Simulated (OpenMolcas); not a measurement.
**Lu²⁺ among point charges: CASSCF and CASPT2 levels and susceptibility**

How does a field of 6 point charges split the states of Lu²⁺, and what χT follows?

Method: state-averaged CASSCF and CASPT2, spin-orbit coupling by RASSI with atomic mean-field integrals. Code: OpenMolcas 26.06.

## (1) What is computed

```
Species                           : Lu²⁺ (lutetium, Z = 71, 69 electrons)
Basis                             : ANO-RCC-VDZP [7s6p4d2f1g], 68 functions
Scalar Hamiltonian                : DKH2, point nucleus
Inactive shells                   : 1s 2s 2p 3s 3p 3d 4s 4p 4d 4f 5s 5p
Active space                      : 1 electron in 5 orbitals (5d)
Some configurations of this space : 5d
Orbitals                          : optimised for each spin and parity, averaged over all roots
```

Outer shells as boxes (Hund's rule):

5d
```
5d [↑ ][  ][  ][  ][  ]
```

The ion sits among 6 point charges of -1.1 e arranged as an octahedron (Oh), 2.04 Å from the ion.

Each step is its own input file, run in one work folder so that later steps find the files of earlier ones. Labels, J, g values, rates, χT and fits are worked out afterwards by a script from the matrices that RASSI stores. The input lists half of the charges; inversion (Group=XYZ) makes the rest.

## (2) Basis and integrals

a.inp

```
&GATEWAY
Coord
1

Lu 0.0 0.0 0.0
Basis=ANO-RCC-VDZP
Group=XYZ
NoMove
AngMom=0.0 0.0 0.0
AMFI
XField
3 Angstrom 0
2.040000 0.000000 0.000000 -1.100000
0.000000 2.040000 0.000000 -1.100000
0.000000 0.000000 2.040000 -1.100000
&SEWARD
```

Log:

```text
Basis set label: LU.ANO-RCC...7S6P4D2F1G.

      Electronic valence basis set:
      ------------------
      Associated Effective Charge  71.000000 au
      Associated Actual Charge     71.000000 au
      Nuclear Model: Point charge

      Shell  nPrim  nBasis  Cartesian Spherical Contaminant
         s      25       7        X
         p      22       6        X
         d      15       4                 X
         f      11       2                 X
         g       4       1                 X
                  Relativistic Douglas-Kroll-Hess integrals:
                    - DKH order of Hamiltonian: 2
                    - DKH order of Properties : 0
                  Atomic mean-field integrals
```

## (3) Reference wave functions, doublets of even parity, 5 roots

a.inp

```
&RASSCF
FileOrb=start.orb
Symmetry=1
Spin=2
nActEl=1 0 0
Inactive=15 19
Ras2=5 0
CIRoot=5 5 1
SDav=5
CIMx=300
Iter=120 100
PrWF=0.3
OrbListing=Nothing
MaxOrb=0
>>> COPY $Project.JobIph JOB001
```

start.orb holds the contracted functions of the basis, ordered by shell, or the orbitals of the step before.

Log (excerpt; [...] marks lines left out):

```text
[...]
      Number of active orbitals                  5
[...]
      Spin quantum number                      0.5
[...]
      Active orbitals                            5   0
[...]
      Number of CSFs                             5
      Number of root(s) required                 5
[...]
      Convergence after 10 iterations
[...]
      Natural orbitals and occupation numbers for root  1
      sym 1:  -0.000000  -0.000000   0.000000   1.000000   0.000000
      Natural orbitals and occupation numbers for root  2
      sym 1:   1.000000   0.000000   0.000000   0.000000   0.000000
      Natural orbitals and occupation numbers for root  3
      sym 1:   0.000000   1.000000   0.000000   0.000000   0.000000
::    RASSCF root number  1 Total energy: -14552.44297850
::    RASSCF root number  2 Total energy: -14552.44297850
::    RASSCF root number  3 Total energy: -14552.44297850
::    RASSCF root number  4 Total energy: -14552.31999826
::    RASSCF root number  5 Total energy: -14552.31999826
```

## (4) RASSI: spin-orbit coupling between the states

a.inp

```
&RASSI
NrOfJobIphs=1 5
1 2 3 4 5
IphNames
JOB001
EJob
SpinOrbit
DIPRint=1.0
SOCoupling=1000.0
Subsets=2
Property=9
'ANGMOM' 1 'ANGMOM' 2 'ANGMOM' 3 'MLTPL  1' 1 'MLTPL  1' 2 'MLTPL  1' 3
'AMFI' 1 'AMFI' 2 'AMFI' 3
SOProperty=3
'ANGMOM' 1 'ANGMOM' 2 'ANGMOM' 3
```

Log (excerpt; [...] marks lines left out):

```text
SPIN-FREE ENERGIES:
  (Shifted by EMIN (a.u.) =     -14552.4429784995)
 SF State       Relative EMIN(au)   Rel lowest level(eV)    D:o, cm**(-1)      L_eff
     1             0.0000000000        0.0000000000              0.0000         2.0
     2             0.0000000000        0.0000000000              0.0000         2.0
     3             0.0000000000        0.0000000000              0.0000         2.0
     4             0.1229802424        3.3464628753          26991.0434         2.0
     5             0.1229802424        3.3464628753          26991.0434         2.0
     Dipole printing threshold changed to   1.00000000E+00
Eigenvalues of complex Hamiltonian:
   -----------------------------------
  (Shifted by EMIN (a.u.) =     -14552.4429784995)
 SO State       Relative EMIN(au)   Rel lowest level(eV)    D:o, cm**(-1)     J-value
     1            -0.0017157228        0.0000000000              0.0000         1.7
     2            -0.0017157228        0.0000000000              0.0000         1.2
     3            -0.0017157228        0.0000000000              0.0000         1.7
     4            -0.0017157228        0.0000000000              0.0000         1.3
     5             0.0030760806        0.1303916119           1051.6793         2.0
     6             0.0030760806        0.1303916119           1051.6793         2.0
     7             0.1231579248        3.3979850564          27406.5978         1.9
     8             0.1231579248        3.3979850564          27406.5978         1.9
     9             0.1231579248        3.3979850564          27406.5978         1.4
    10             0.1231579248        3.3979850564          27406.5978         1.4
Weights of the five most important spin-orbit-free states for each spin-orbit state.
[...]
```

These steps took 1.7 s in all on 1 thread, shared host.

States without spin-orbit coupling:

```tsv
state	degeneracy	E (cm-1)	free-ion L (%)
2T2	3	0	D (100)
2E	2	26991	D (100)
```

With spin-orbit coupling:

```tsv
E (cm-1)	Degeneracy	Label	2S+1	g
0.0	4	Γ8	2	
1052	2	Γ7	2	2.00 2.00 2.00
27407	4	Γ8	2
```

Principal g values are given for doublets only; a zero marks a field direction without first-order Zeeman splitting.

Powder χT (cm³ K/mol): 0.00 at 2 K, 0.01 at 5 K, 0.01 at 10 K, 0.01 at 20 K, 0.03 at 50 K, 0.05 at 100 K, 0.08 at 150 K, 0.10 at 200 K, 0.13 at 250 K, 0.15 at 300 K.

A ligand-field fit to the states below 45000 cm-1 gives 10Dq = 26991 cm-1, the gap between the two states.

Orbitals of the lowest block (energies include the constant potential of the surroundings):

```tsv
shell	space	energy (hartree)	mean occupation	⟨r²⟩ (bohr²)
1s	inactive	-2333.7638	2.000	0.000479
2s	inactive	-401.5027	2.000	0.00783
2p	inactive	-354.1896	6.000	0.00642
3s	inactive	-92.2598	2.000	0.0514
3p	inactive	-77.6995	6.000	0.0518
3d	inactive	-59.6102	10.000	0.0434
4s	inactive	-18.5423	2.000	0.259
4p	inactive	-13.6497	6.000	0.293
4d	inactive	-7.0318	10.000	0.350
4f	inactive	0.2979	14.000	0.633
5s	inactive	-1.5685	2.000	1.60
5p	inactive	-0.3092	6.000	2.21
5d	RAS2		1.000	10.7
```

## (5) CASPT2: IPEA 0.25, imaginary shift 0.1 (closed shells correlated: 4f 5s 5p)

a.inp

```
>>> COPY JOB001 $Project.JobIph
&CASPT2
Multistate=5 1 2 3 4 5
NoMult
Frozen=14 9
IPEA=0.25
Imaginary=0.1
MaxIter=60
WThr=0.0 0.3 0.05
PrWF=0.5
NoMix
```

Log:

```text
Orbital specifications:
      -----------------------

      Symmetry species                           1   2
                                                ag  au
      Frozen orbitals                           14   9
      Inactive orbitals                          1  10
      Active orbitals                            5   0
      Secondary orbitals                        16  13
      Deleted orbitals                           0   0
      Number of basis functions                 36  32
Type of calculation                        SS-CASPT2
      Fock operator                              state-specific
      IPEA shift                                 0.25
      Real shift                                 0.00
      Imaginary shift                            0.10
      The input orbitals will be transformed to quasi-canonical
Reference energy:      -14552.4429784995
      E2 (Non-variational):      -0.9971191408
      Shift correction:          -0.0001869693
      E2 (Variational):          -0.9973061101
      Total energy:          -14553.4402846095
      Residual norm:              0.0000001822
      Reference weight:           0.89710
      Contributions to the CASPT2 correlation energy
      Active & Virtual Only:         -0.0000000005
      One Inactive Excited:          -0.0215162379
      Two Inactive Excited:          -0.9756029024
Reference energy:      -14552.4429784995
      E2 (Non-variational):      -0.9971248741
      Shift correction:          -0.0001869959
      E2 (Variational):          -0.9973118701
      Total energy:          -14553.4402903695
      Residual norm:              0.0000001823
      Reference weight:           0.89710
      Contributions to the CASPT2 correlation energy
      Active & Virtual Only:         -0.0000000005
      One Inactive Excited:          -0.0215162339
      Two Inactive Excited:          -0.9756086397
::    CASPT2 Root  1     Total energy: -14553.44028461
::    CASPT2 Root  2     Total energy: -14553.44029037
::    CASPT2 Root  3     Total energy: -14553.44028900
::    CASPT2 Root  4     Total energy: -14553.31989865
::    CASPT2 Root  5     Total energy: -14553.31989072
```

This run took 0.82 s in all on 1 thread, shared host.

SS-CASPT2: lowest energy less the reference's lowest, -0.9973 hartree; reference weights 0.897.

Spin-free states, with their symmetry labels:

```tsv
state	degeneracy	E (cm-1)	free-ion L (%)
2T2	3	0	D (100)
2E	2	26423	D (100)
```

With spin-orbit coupling:

```
E (cm-1)  Degeneracy  Label  2S+1               g
       0           4     Γ8     2                
    1050           2     Γ7     2  2.00 2.00 2.00
   26840           4     Γ8     2
```

Powder χT (cm³ K/mol): 0.00 at 2 K, 0.01 at 5 K, 0.01 at 10 K, 0.01 at 20 K, 0.03 at 50 K, 0.05 at 100 K, 0.08 at 150 K, 0.10 at 200 K, 0.13 at 250 K, 0.15 at 300 K.

A ligand-field fit to the states below 45000 cm-1 gives 10Dq = 26423 cm-1, the gap between the two states.

## (6) The methods side by side

A. CASSCF
B. SS-CASPT2, IPEA 0.25, imaginary shift 0.1 (closed shells correlated: 4f 5s 5p)

```tsv
method	ground state	first state of that spin (cm-1)	first gap with spin-orbit (cm-1)	χT at 300 K
A	2T2	2E 26990	1051.7	0.15
B	2T2	2E 26420	1052.5	0.15
```

## (7) Results

| quantity | value |
| --- | --- |
| method | SS-CASPT2, IPEA 0.25, imaginary shift 0.1 (closed shells correlated: 4f 5s 5p) |
| spin-free ground state | 2T2, 3-fold in its orbital part |
| first state of the same spin within the active space | 2E at 26400 cm⁻¹ |
| lowest level | 4-fold Γ8 |
| next level | 1052.5 cm⁻¹ |
| χT at 300 K | 0.15 cm³ K/mol |
| effective moment at 300 K | 1.09 μB |

Cost by method:

```tsv
method	time of its own steps	time with the reference
A. CASSCF	1.7 s	1.7 s
B. SS-CASPT2, IPEA 0.25, imaginary shift 0.1, +4f 5s 5p	0.82 s	2.5 s
```

Times are of one thread on a shared host.

What this shows: The spin-free ground state (2T2) comes to 100 % from free-ion D terms and keeps the highest spin of the shell. χT at 300 K is 0.15, against 0.38 cm³ K/mol for the spin alone, so orbital moment lowers it. A ligand-field fit to the states below 45000 cm-1 gives 10Dq = 26423 cm-1, the gap between the two states. The free ion's ground configuration, as NIST lists it, lies outside this active space, so the lowest level here need not be the ground level. The field of point charges can differ much from that of real complexes. This is an electrostatic model: the charges have no orbitals.
